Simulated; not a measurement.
# NaTi3C2: a trial structure relaxed, part 2 of 4

Where does this trial cell of NaTi3C2 go when cell and atoms are let free?

DFT PBE, scalar-relativistic, plane waves, PAW.

## 3. Rough relaxation on the coarse mesh

Input file input.yaml:

```yaml
crystal:
  lattice:
    - [2.47017118, 0.0, 0.0]
    - [0.0, 4.79121038, 0.0]
    - [0.0, 0.0, 6.57385427]
  atoms:
    - { symbol: Na, position: [0.0, 0.0, 0.0] }
    - { symbol: Ti, position: [0.5, 0.75383501, 0.683888] }
    - { symbol: Ti, position: [0.5, 0.24616499, 0.683888] }
    - { symbol: Ti, position: [0.5, 0.5, 0.0] }
    - { symbol: C, position: [0.5, 0.75383501, 0.316112] }
    - { symbol: C, position: [0.5, 0.24616499, 0.316112] }
basis:
  ecutwfc: 420
kpoints:
  mp_grid: { grid: [8, 4, 4] }
hamiltonian:
  xc: pbe
scf:
  occupations: { method: gaussian, width: 0.1 }
  lower_state_search: "off"
output:
  forces: true
  stress: true
  eigenvalues: true
relax:
  adjacent_minimum: "off"
  f_tol: 0.04
  max_steps: 70
  cell: { stress_tol: 0.4 }
```

Run with:

```console
> dft run input.yaml --threads 1 --pin off --max-ram 2560MiB --backend cpu --events-out ev --progress --plain --runs-dir out
```

What it wrote:

```text
Warning: RAYON_NUM_THREADS=1 ignored (pool sized by the plan → 1); use --threads N
Engine: dft, aarch64-unknown-linux-gnu
Pseudopotentials: kind: paw
Pseudopotential: Na, paw, valence charge 9, recommended cutoff 420 eV (normal), Na.paw
Pseudopotential: Ti, paw, valence charge 12, recommended cutoff 420 eV (normal), Ti.paw
Pseudopotential: C, paw, valence charge 4, recommended cutoff 420 eV (normal), C.paw
Functional definition: PBE
  parameter kappa = 0.804
  parameter beta = 0.06672455060314922
  exchange = pbe_x(kappa = kappa, mu = beta*pi^2/3)
  correlation = pbe_c(beta = beta)
Crystal: 6 atoms, lattice volume = 77.802 Å³
Basis set: ecut = 420 eV, 1505 PW (Γ), exchange–correlation on 36×72×90 points (8 copies of the dense FFT grid, shifted against one another)
Bands: 33, of which v1, the nominal top of the filled ones, is band 27 counted from 1 (26 counted from 0)
Symmetry: 4 space group operations
Space group: Pmm2 (ITA 25), of the structure as read, at distance tolerance 4.3e-5 Å
k-points: 45 of 128 (time reversal used)
Non-local potential: Na, projectors of the file, l = 0: 3, l = 1: 2, l = 2: 1
Non-local potential: Ti, projectors of the file, l = 0: 3, l = 1: 2, l = 2: 3, l = 3: 1
Non-local potential: C, projectors of the file, l = 0: 2, l = 1: 2, l = 2: 1
PAW form: soft (Blöchl's): semilocal exchange-correlation on the pseudo side does not see the compensation charge
PAW one-centre angular grid: Na, 110 points (default); XC on 64 Gauss nodes
PAW one-centre angular grid: Ti, 590 points (default); XC on 64 Gauss nodes
PAW one-centre angular grid: C, 110 points (default); XC on 64 Gauss nodes
Initial density: superposition of atomic densities (neutral atoms: chi_scale 0, normalization atom), corrected by the library's trained network
Initial wavefunctions: pseudopotential atomic-orbital guess
Functional: x = pbe(κ = 0.804, μ = 0.2195149727645171), c = pbe(β = 0.06672455060314922)
SCF iter   1: F=—  HF=-9475.169112 eV  |F-HF|=—  |Δ(HF+E_count)|=         —  Δρ=1.46e-2  dr2=5.53e-1  ethr=1.77e-3  ⟨swp⟩=5.0  Hψ=5958  notcnv=0
preconditioner: auto → Kerker (q_TF=auto, 2.559 Å⁻¹)  [metal: Δε(μ)=0.020 eV  Ē_g=4.430 eV  σ=0.100 eV  W_gap=0.11  n_scr=16 (ndim 8)  ℏωp=19.3 eV  f_vac=0.000  D(μ)=6.19/eV (n_scr^D=72)]
SCF iter   2: F=—  HF=-9475.132802 eV  |F-HF|=—  |Δ(HF+E_count)|=   3.63e-2  Δρ=7.52e-3  dr2=1.56e-1  ethr=1.04e-3  ⟨swp⟩=1.7  Hψ=1911  notcnv=0  defer=12
SCF iter   3: F=—  HF=-9475.115617 eV  |F-HF|=—  |Δ(HF+E_count)|=   1.72e-2  Δρ=1.53e-3  dr2=4.36e-3  ethr=2.95e-4  ⟨swp⟩=2.0  Hψ=1702  notcnv=0  defer=15
SCF iter   4: F=—  HF=-9475.114888 eV  |F-HF|=—  |Δ(HF+E_count)|=   7.28e-4  Δρ=5.15e-4  dr2=4.20e-4  ethr=8.23e-6  ⟨swp⟩=2.0  Hψ=1806  notcnv=0  defer=15
SCF iter   5: F=—  HF=-9475.114791 eV  |F-HF|=—  |Δ(HF+E_count)|=   9.71e-5  Δρ=1.88e-4  dr2=7.41e-5  ethr=7.93e-7  ⟨swp⟩=2.1  Hψ=1813  notcnv=0  defer=15
SCF iter   6: F=—  HF=-9475.114714 eV  |F-HF|=—  |Δ(HF+E_count)|=   7.71e-5  Δρ=6.49e-5  dr2=5.40e-6  ethr=1.40e-7  ⟨swp⟩=2.0  Hψ=2049  notcnv=0  defer=43
SCF iter   7: F=—  HF=-9475.114714 eV  |F-HF|=—  |Δ(HF+E_count)|=   5.98e-7  Δρ=2.55e-5  dr2=4.92e-7  ethr=1.02e-8  ⟨swp⟩=2.0  Hψ=2404  notcnv=0  defer=44
SCF iter   8: F=-9475.114713 eV  HF=-9475.114713 eV  |F-HF|=2.63e-8  |Δ(HF+E_count)|=   9.61e-8  Δρ=7.56e-6  dr2=4.93e-8  ethr=1.89e-10  ⟨swp⟩=8.4  Hψ=6191  notcnv=0
SCF 1 converged in 8 iterations: F = -9475.114713 eV  dr2 = 4.93e-8
relax step   1: F+E_penalty+E_count = -9475.11471346 eV  Δ(F+E_penalty+E_count) = +0.000e0 eV  max|allowed force component| = 4.997e0 eV/Å  Δτ_max = 0.0000 Å  P = +14.098 GPa  Ω = 77.802 Å³  (8 SCF iters, dr2 threshold 1.00e-7 eV, accepted)
Crystal: 6 atoms, lattice volume = 79.142 Å³
Basis set: ecut = 420 eV, 1545 PW (Γ), exchange–correlation on 36×72×90 points (8 copies of the dense FFT grid, shifted against one another)
Initial density: handed on by an earlier stage of this run
Initial wavefunctions: those handed on with the density
SCF iter   1: F=—  HF=-9480.273384 eV  |F-HF|=—  |Δ(HF+E_count)|=         —  Δρ=7.56e-2  dr2=1.78e1  ethr=3.10e-3  ⟨swp⟩=10.1  Hψ=7245  notcnv=0
preconditioner: auto → Kerker (q_TF=auto, 2.552 Å⁻¹)  [metal: Δε(μ)=0.018 eV  Ē_g=5.033 eV  σ=0.100 eV  W_gap=0.10  n_scr=18 (ndim 8)  ℏωp=19.1 eV  f_vac=0.000  D(μ)=4.65/eV (n_scr^D=52)]
SCF iter   2: F=—  HF=-9478.915863 eV  |F-HF|=—  |Δ(HF+E_count)|=    1.36e0  Δρ=3.22e-2  dr2=4.28e0  ethr=3.10e-3  ⟨swp⟩=2.6  Hψ=2394  notcnv=0  defer=51
SCF iter   3: F=—  HF=-9478.463503 eV  |F-HF|=—  |Δ(HF+E_count)|=   4.52e-1  Δρ=8.02e-3  dr2=1.01e-1  ethr=3.10e-3  ⟨swp⟩=2.7  Hψ=2156  notcnv=0  defer=52
SCF iter   4: F=—  HF=-9478.437306 eV  |F-HF|=—  |Δ(HF+E_count)|=   2.62e-2  Δρ=1.97e-3  dr2=1.54e-2  ethr=1.91e-4  ⟨swp⟩=2.3  Hψ=2592  notcnv=0  defer=50
SCF iter   5: F=—  HF=-9478.435200 eV  |F-HF|=—  |Δ(HF+E_count)|=   2.11e-3  Δρ=6.69e-4  dr2=3.99e-4  ethr=2.91e-5  ⟨swp⟩=2.0  Hψ=1692  notcnv=0  defer=50
SCF iter   6: F=—  HF=-9478.435151 eV  |F-HF|=—  |Δ(HF+E_count)|=   4.97e-5  Δρ=1.87e-4  dr2=3.33e-5  ethr=7.53e-7  ⟨swp⟩=2.0  Hψ=1972  notcnv=0  defer=50
SCF iter   7: F=—  HF=-9478.435155 eV  |F-HF|=—  |Δ(HF+E_count)|=   3.93e-6  Δρ=5.54e-5  dr2=2.85e-6  ethr=6.29e-8  ⟨swp⟩=2.2  Hψ=2178  notcnv=0  defer=50
SCF iter   8: F=-9478.435154 eV  HF=-9478.435155 eV  |F-HF|=2.14e-7  |Δ(HF+E_count)|=   2.97e-8  Δρ=1.79e-5  dr2=3.52e-7  ethr=1.13e-9  ⟨swp⟩=12.3  Hψ=7530  notcnv=0
SCF 2 converged in 8 iterations: F = -9478.435154 eV  dr2 = 3.52e-7
relax step   2: F+E_penalty+E_count = -9478.43515443 eV  Δ(F+E_penalty+E_count) = -3.320e0 eV  max|allowed force component| = 3.550e0 eV/Å  Δτ_max = 0.1966 Å  P = +10.060 GPa  Ω = 79.142 Å³  energy of the carried Pulay correction = -1.105e-3 eV  (8 SCF iters, dr2 threshold 6.00e-7 eV, accepted)
Crystal: 6 atoms, lattice volume = 81.319 Å³
Basis set: ecut = 420 eV, 1597 PW (Γ), exchange–correlation on 36×72×90 points (8 copies of the dense FFT grid, shifted against one another)
SCF iter   1: F=—  HF=-9481.624056 eV  |F-HF|=—  |Δ(HF+E_count)|=         —  Δρ=7.71e-2  dr2=1.45e1  ethr=3.10e-3  ⟨swp⟩=10.3  Hψ=8002  notcnv=0
preconditioner: auto → Kerker (q_TF=auto, 2.540 Å⁻¹)  [metal: Δε(μ)=0.002 eV  Ē_g=5.212 eV  σ=0.100 eV  W_gap=0.01  n_scr=18 (ndim 8)  ℏωp=18.9 eV  f_vac=0.000  D(μ)=5.19/eV (n_scr^D=52)]
SCF iter   2: F=—  HF=-9480.490224 eV  |F-HF|=—  |Δ(HF+E_count)|=    1.13e0  Δρ=3.57e-2  dr2=3.76e0  ethr=3.10e-3  ⟨swp⟩=2.5  Hψ=2493  notcnv=0  defer=37
SCF iter   3: F=—  HF=-9480.057665 eV  |F-HF|=—  |Δ(HF+E_count)|=   4.33e-1  Δρ=5.92e-3  dr2=1.38e-1  ethr=3.10e-3  ⟨swp⟩=2.5  Hψ=2126  notcnv=0  defer=37
SCF iter   4: F=—  HF=-9480.034967 eV  |F-HF|=—  |Δ(HF+E_count)|=   2.27e-2  Δρ=1.83e-3  dr2=4.02e-3  ethr=2.60e-4  ⟨swp⟩=2.0  Hψ=2123  notcnv=0  defer=43
SCF iter   5: F=—  HF=-9480.034319 eV  |F-HF|=—  |Δ(HF+E_count)|=   6.48e-4  Δρ=5.58e-4  dr2=4.05e-4  ethr=7.58e-6  ⟨swp⟩=2.0  Hψ=1848  notcnv=0  defer=43
SCF iter   6: F=—  HF=-9480.034381 eV  |F-HF|=—  |Δ(HF+E_count)|=   6.23e-5  Δρ=1.73e-4  dr2=3.44e-5  ethr=7.65e-7  ⟨swp⟩=2.1  Hψ=2098  notcnv=0  defer=43
SCF iter   7: F=—  HF=-9480.034382 eV  |F-HF|=—  |Δ(HF+E_count)|=   2.12e-7  Δρ=6.10e-5  dr2=4.43e-6  ethr=6.48e-8  ⟨swp⟩=2.4  Hψ=2590  notcnv=0  defer=44
SCF iter   8: F=-9480.034381 eV  HF=-9480.034382 eV  |F-HF|=1.73e-7  |Δ(HF+E_count)|=   1.81e-7  Δρ=2.05e-5  dr2=3.72e-7  ethr=1.13e-9  ⟨swp⟩=10.7  Hψ=7403  notcnv=0
the search or the solves at the SCF's close seem to have found levels that the self-consistency loop had missed (the run counts 2). By its estimate they hold under 1e-12 electrons; where the run keeps them, the occupations were computed again with them
SCF 3 converged in 8 iterations: F = -9480.034381 eV  dr2 = 3.72e-7
relax step   3: F+E_penalty+E_count = -9480.03438135 eV  Δ(F+E_penalty+E_count) = -1.599e0 eV  max|allowed force component| = 1.189e0 eV/Å  Δτ_max = 0.1957 Å  P = +16.709 GPa  Ω = 81.319 Å³  energy of the carried Pulay correction = -2.860e-3 eV  (8 SCF iters, dr2 threshold 6.00e-7 eV, accepted)
[... from here on, the SCF cycles and remarks between the steps are left out ...]
relax step   4: F+E_penalty+E_count = -9480.94487971 eV  Δ(F+E_penalty+E_count) = -9.105e-1 eV  max|allowed force component| = 1.700e0 eV/Å  Δτ_max = 0.1814 Å  P = +3.230 GPa  Ω = 90.981 Å³  energy of the carried Pulay correction = -1.011e-2 eV  (8 SCF iters, dr2 threshold 6.00e-7 eV, accepted)
relax step   5: F+E_penalty+E_count = -9481.90277172 eV  Δ(F+E_penalty+E_count) = -9.579e-1 eV  max|allowed force component| = 2.016e0 eV/Å  Δτ_max = 0.1961 Å  P = -3.599 GPa  Ω = 96.506 Å³  energy of the carried Pulay correction = -1.389e-2 eV  (8 SCF iters, dr2 threshold 6.00e-7 eV, accepted)
relax step   6: F+E_penalty+E_count = -9482.50567883 eV  Δ(F+E_penalty+E_count) = -6.029e-1 eV  max|allowed force component| = 2.004e0 eV/Å  Δτ_max = 0.1900 Å  P = -1.232 GPa  Ω = 93.803 Å³  energy of the carried Pulay correction = -1.207e-2 eV  (8 SCF iters, dr2 threshold 6.00e-7 eV, accepted)
relax step   7: F+E_penalty+E_count = -9481.35479358 eV  Δ(F+E_penalty+E_count) = +1.151e0 eV  max|allowed force component| = 1.501e1 eV/Å  Δτ_max = 0.1963 Å  P = +9.728 GPa  Ω = 96.589 Å³  energy of the carried Pulay correction = -1.395e-2 eV  (9 SCF iters, dr2 threshold 6.00e-7 eV, rejected (line search))
relax step   8: F+E_penalty+E_count = -9482.63328519 eV  Δ(F+E_penalty+E_count) = -1.276e-1 eV  max|allowed force component| = 1.749e0 eV/Å  Δτ_max = 0.0847 Å  P = -1.067 GPa  Ω = 93.623 Å³  energy of the carried Pulay correction = -1.195e-2 eV  (11 SCF iters, accepted)
relax step   9: F+E_penalty+E_count = -9482.82495831 eV  Δ(F+E_penalty+E_count) = -1.917e-1 eV  max|allowed force component| = 2.989e-1 eV/Å  Δτ_max = 0.0976 Å  P = +1.706 GPa  Ω = 93.794 Å³  energy of the carried Pulay correction = -1.207e-2 eV  (8 SCF iters, dr2 threshold 6.00e-7 eV, accepted)
relax step  10: F+E_penalty+E_count = -9482.85556205 eV  Δ(F+E_penalty+E_count) = -3.060e-2 eV  max|allowed force component| = 6.668e-1 eV/Å  Δτ_max = 0.0401 Å  P = +1.184 GPa  Ω = 95.345 Å³  energy of the carried Pulay correction = -1.312e-2 eV  (7 SCF iters, dr2 threshold 6.00e-7 eV, accepted)
relax step  11: F+E_penalty+E_count = -9482.86558295 eV  Δ(F+E_penalty+E_count) = -1.002e-2 eV  max|allowed force component| = 1.465e-1 eV/Å  Δτ_max = 0.0114 Å  P = -0.191 GPa  Ω = 96.245 Å³  energy of the carried Pulay correction = -1.372e-2 eV  (6 SCF iters, dr2 threshold 6.00e-7 eV, accepted)
relax step  12: F+E_penalty+E_count = -9482.86665842 eV  Δ(F+E_penalty+E_count) = -1.075e-3 eV  max|allowed force component| = 8.726e-2 eV/Å  Δτ_max = 0.0128 Å  P = +0.512 GPa  Ω = 96.017 Å³  energy of the carried Pulay correction = -1.357e-2 eV  (6 SCF iters, dr2 threshold 6.00e-7 eV, accepted)
relax step  13: F+E_penalty+E_count = -9482.86723799 eV  Δ(F+E_penalty+E_count) = -5.796e-4 eV  max|allowed force component| = 7.139e-3 eV/Å  Δτ_max = 0.0042 Å  P = -0.003 GPa  Ω = 96.414 Å³  energy of the carried Pulay correction = -1.383e-2 eV  (6 SCF iters, dr2 threshold 6.00e-7 eV, accepted)
relax step  14: F+E_penalty+E_count = -9482.97243993 eV  Δ(F+E_penalty+E_count) = -1.052e-1 eV  max|allowed force component| = 5.935e-2 eV/Å  Δτ_max = 0.0000 Å  P = +1.594 GPa  Ω = 96.414 Å³  stress off target by 2.28e0 GPa  SCF on the basis re-selected at this cell (its energy is not comparable with the rows above)  (7 SCF iters)
relax step  15: F+E_penalty+E_count = -9482.98996864 eV  Δ(F+E_penalty+E_count) = -1.753e-2 eV  max|allowed force component| = 3.221e-2 eV/Å  Δτ_max = 0.0101 Å  P = +0.424 GPa  Ω = 98.458 Å³  energy of the carried Pulay correction = -1.466e-3 eV  (7 SCF iters, dr2 threshold 6.00e-7 eV, accepted)
relax step  16: F+E_penalty+E_count = -9482.99335991 eV  Δ(F+E_penalty+E_count) = -3.391e-3 eV  max|allowed force component| = 3.080e-2 eV/Å  Δτ_max = 0.0120 Å  P = -0.000 GPa  Ω = 99.373 Å³  energy of the carried Pulay correction = -2.148e-3 eV  (6 SCF iters, dr2 threshold 6.00e-7 eV, accepted)
iter 1 solved again at ethr=6.72e-8 eV; its pass at ethr=3.10e-3 eV (dr2=3.56e-5 eV) is discarded
SCF iter   1: F=—  HF=-9482.995038 eV  |F-HF|=—  |Δ(HF+E_count)|=         —  Δρ=2.73e-4  dr2=2.83e-6  ethr=6.72e-8  ⟨swp⟩=3.9  Hψ=9727  notcnv=0
preconditioner: auto → Kerker (q_TF=auto, 2.457 Å⁻¹)  [metal: Δε(μ)=0.022 eV  Ē_g=4.704 eV  σ=0.100 eV  W_gap=0.12  n_scr=22 (ndim 8)  ℏωp=17.1 eV  f_vac=0.000  D(μ)=5.44/eV (n_scr^D=52)]
SCF iter   2: F=—  HF=-9482.995340 eV  |F-HF|=—  |Δ(HF+E_count)|=   3.02e-4  Δρ=1.39e-4  dr2=7.80e-7  ethr=5.34e-9  ⟨swp⟩=2.0  Hψ=2034  notcnv=0
SCF iter   3: F=—  HF=-9482.995479 eV  |F-HF|=—  |Δ(HF+E_count)|=   1.39e-4  Δρ=6.23e-6  dr2=4.97e-8  ethr=1.47e-9  ⟨swp⟩=2.0  Hψ=2540  notcnv=0
SCF iter   4: F=—  HF=-9482.995479 eV  |F-HF|=—  |Δ(HF+E_count)|=   9.91e-8  Δρ=2.09e-6  dr2=1.35e-8  ethr=9.39e-11  ⟨swp⟩=2.0  Hψ=1893  notcnv=0
iter 5 did not close the SCF: its close was put off for the readings that it lacked (scf_convergence_deferred on its scf_iter line)
SCF iter   5: F=-9482.995479 eV  HF=-9482.995479 eV  |F-HF|=6.13e-10  |Δ(HF+E_count)|=   2.28e-9  Δρ=7.82e-7  dr2=1.41e-9  ethr=2.54e-11  ⟨swp⟩=2.0  Hψ=1843  notcnv=0
SCF iter   6: F=-9482.995479 eV  HF=-9482.995479 eV  |F-HF|=2.00e-11  |Δ(HF+E_count)|=  1.35e-10  Δρ=2.87e-7  dr2=1.17e-10  ethr=2.66e-12  ⟨swp⟩=2.2  Hψ=5456  notcnv=0
SCF 17 converged in 6 iterations: F = -9482.995479 eV  dr2 = 1.17e-10
relax step  17: F+E_penalty+E_count = -9482.99547866 eV  Δ(F+E_penalty+E_count) = -2.119e-3 eV  max|allowed force component| = 3.085e-2 eV/Å  Δτ_max = 0.0000 Å  P = -0.008 GPa  Ω = 99.373 Å³  stress off target by 1.26e-2 GPa  SCF on the basis re-selected at this cell (its energy is not comparable with the rows above)  (6 SCF iters)
basis re-selected at this cell: Δ(F+E_penalty+E_count) = -2.119e-3 eV, ΔP = -0.008 GPa vs the last step (what re-selecting the basis moved, of the pressure what is left beyond the Pulay correction that the steps carried, after the strain that the cell walked since its last selection, with what the two solves' SCF thresholds leave and, on support functions, any second-order correction that the steps lacked; it is no measure of the basis error at this ecutwfc). This SCF's stress stands 1.26e-2 GPa from its target on what of the cell is left free (relax.cell.stress_tol is 4.00e-1 GPa) and its largest allowed force component is 3.09e-2 eV/Å (relax.f_tol is 4.00e-2 eV/Å): within both
SCF converged after 6 iterations
Free energy (F): -9482.995479 eV
Harris-Foulkes:  -9482.995479 eV  (|F-HF|=2.00e-11)
Internal energy: -9482.968296 eV  (E = F + TS)
E sigma→0 (E₀):  -9482.981888 eV
Entropy (-TS):   -0.027182 eV (-4.530 meV/atom)
Fermi energy:    8.750087 eV
--- Per-component energies (eV) ---
  E_band       = -792.357275
  E_kinetic    = 1113.275660
  E_local      = -4555.101533  (includes V_loc(G=0)·N_el)
  E_nonlocal   = 198.021255
  E_hartree    = 1774.906671
  E_xc         = -424.738439
  E_vxc        = -531.198614  (∫ρ·V_xc dr)
  E_paw        = -3605.122690  (= ΣΔE_a)
  E_vpaw       = -567.167941  (= ΣTr[D̂ρ^β])
  E_aug_tail   = 0.000316  (compensation charges beyond the density's cutoff)
  E_ewald      = -3984.209537
  E_smearing   = -0.027182  (= −TS)
  E_closure    = 0.000000  (closes the sum)
  Σ components = -9482.995479   (vs F -9482.995479, Δ=0.00e0)
--- Forces (eV/Å), atoms counted from 1 ---
  atom   1  Na     0.00000000     0.00000000    -0.01336949
  atom   2  Ti    -0.00000000     0.00775397     0.00523687
  atom   3  Ti    -0.00000000    -0.00775397     0.00523687
  atom   4  Ti     0.00000000     0.00000000    -0.03085307
  atom   5  C      0.00000000    -0.02786244     0.01687655
  atom   6  C      0.00000000     0.02786244     0.01687655
  max |Σ_I F_I| component: 4.29e-6 eV/Å
--- Stress (GPa, compression-positive) ---
       -0.007220       0.000000       0.000000
        0.000000      -0.004930       0.000000
        0.000000       0.000000      -0.012622
  P = ⅓ Tr σ = -0.0083 GPa (-0.083 kbar)
--- Band table (eV; the first three rows and the last of 45) ---
  k-point 0: bands = ["-48.0620", "-47.9959", "-47.8756", "-43.0061", "-24.6205", "-24.4384", "-24.3507", "-24.1654", "-24.1016", "-24.0887", "-24.0748", "-24.0411", "-24.0194", "-14.9186", "-14.9027", "-14.8798", "-5.5111", "1.6479", "3.7028", "4.0032", "5.5292", "7.2023", "7.2206", "7.6793", "7.9280", "7.9750", "8.2047", "8.6495", "9.6717", "10.2951", "10.3961", "10.6194", "10.8938"]
  k-point 1: bands = ["-48.0620", "-47.9959", "-47.8756", "-43.0061", "-24.6221", "-24.4324", "-24.3523", "-24.1641", "-24.1063", "-24.0883", "-24.0743", "-24.0416", "-24.0194", "-14.9187", "-14.9027", "-14.8798", "-5.5000", "1.6340", "3.4167", "4.1534", "5.6853", "7.1799", "7.4016", "7.6958", "7.8704", "8.0152", "8.1822", "8.7049", "9.3050", "9.9800", "10.3349", "10.6522", "10.9871"]
  k-point 2: bands = ["-48.0619", "-47.9959", "-47.8757", "-43.0061", "-24.6236", "-24.4263", "-24.3539", "-24.1630", "-24.1111", "-24.0879", "-24.0737", "-24.0422", "-24.0194", "-14.9188", "-14.9027", "-14.8798", "-5.4889", "1.6202", "3.2424", "4.1815", "5.8736", "7.1557", "7.7124", "7.7139", "7.7884", "8.0968", "8.1722", "8.4889", "8.9260", "10.0190", "10.4089", "10.5510", "10.7399"]
  k-point 44: bands = ["-47.9813", "-47.9801", "-47.8255", "-42.9860", "-24.4715", "-24.4431", "-24.4251", "-24.3670", "-24.3312", "-24.3287", "-24.3199", "-24.1030", "-24.0474", "-15.1071", "-14.8887", "-14.8696", "-4.5202", "2.7261", "3.3753", "4.7300", "6.1480", "6.8970", "7.3958", "8.0037", "8.1572", "8.8198", "9.0108", "9.2631", "9.5125", "9.6053", "9.8032", "10.0036", "10.4651"]
--- Relaxed structure (15 steps of the walk, 14 accepted, 2 SCFs on fresh bases) ---
  F+E_penalty+E_count = -9482.99547866 eV   max|allowed force component| = 3.085e-2 eV/Å   (the final SCF, on the basis selected at the relaxed cell)
  cell:  # Å, volume = 99.3726 Å³
    - [2.8583194804986816, 0.0, 0.0]
    - [0.0, 5.6034671661012405, 0.0]
    - [0.0, 0.0, 6.204387319973865]
  atoms:
    - { symbol: Na, position: [-8.121611334658073e-37, -3.017197705785858e-20, 0.16561492181414206] }
    - { symbol: Ti, position: [0.5, 0.7517070230011508, 0.6107180854565237] }
    - { symbol: Ti, position: [0.5, 0.24829297699884914, 0.6107180854565237] }
    - { symbol: Ti, position: [0.5, 0.5, 0.0025160150011217823] }
    - { symbol: C, position: [0.5, 0.6259162818073154, 0.3052164461358446] }
    - { symbol: C, position: [0.5, 0.3740837181926845, 0.3052164461358446] }
```

It took 4.1 min on 1 thread of Arm Neoverse V1, shared host; peak memory 0.4 GiB.

Step by step:

```
step  E - E(step 1) (eV/cell)  largest force component (eV/Å)  pressure (GPa)  volume (Å³)
   1                   0.0000                          4.9971           14.10        77.80
   2                  -3.3204                          3.5498           10.06        79.14
   3                  -4.9197                          1.1892           16.71        81.32
   4                  -5.8302                          1.6999            3.23        90.98
   5                  -6.7881                          2.0156           -3.60        96.51
   6                  -7.3910                          2.0036           -1.23        93.80
   7                  -6.2401                         15.0104            9.73        96.59
   8                  -7.5186                          1.7491           -1.07        93.62
   9                  -7.7102                          0.2989            1.71        93.79
  10                  -7.7408                          0.6667            1.18        95.35
  11                  -7.7509                          0.1465           -0.19        96.24
  12                  -7.7519                          0.0873            0.51        96.02
  13                  -7.7525                          0.0071            0.00        96.41
  14                  -7.8577                          0.0593            1.59        96.41
  15                  -7.8753                          0.0322            0.42        98.46
  16                  -7.8786                          0.0308            0.00        99.37
  17                  -7.8808                          0.0309           -0.01        99.37
```

Step 1 is the start. Steps 14, 17 each repeat the geometry before them on a plane-wave basis chosen anew, so the energy can jump there without any move. Step 7 was tried and not accepted.

|  | before | after | change |
| --- | --- | --- | --- |
| a (Å) | 2.470 | 2.858 | +15.7 % |
| b (Å) | 4.791 | 5.603 | +17.0 % |
| c (Å) | 6.574 | 6.204 | -5.6 % |
| volume (Å³/atom) | 12.97 | 16.56 | +27.7 % |
| shortest distance (Å) | 2.359 | 1.411 | -40.2 % |
| space group (0.01 Å) | Pmm2 | Pmm2 | same |

Forces and stress were held to the start's 4 operations: a distortion of lower symmetry was not tested.

[end of part 2 of 4]
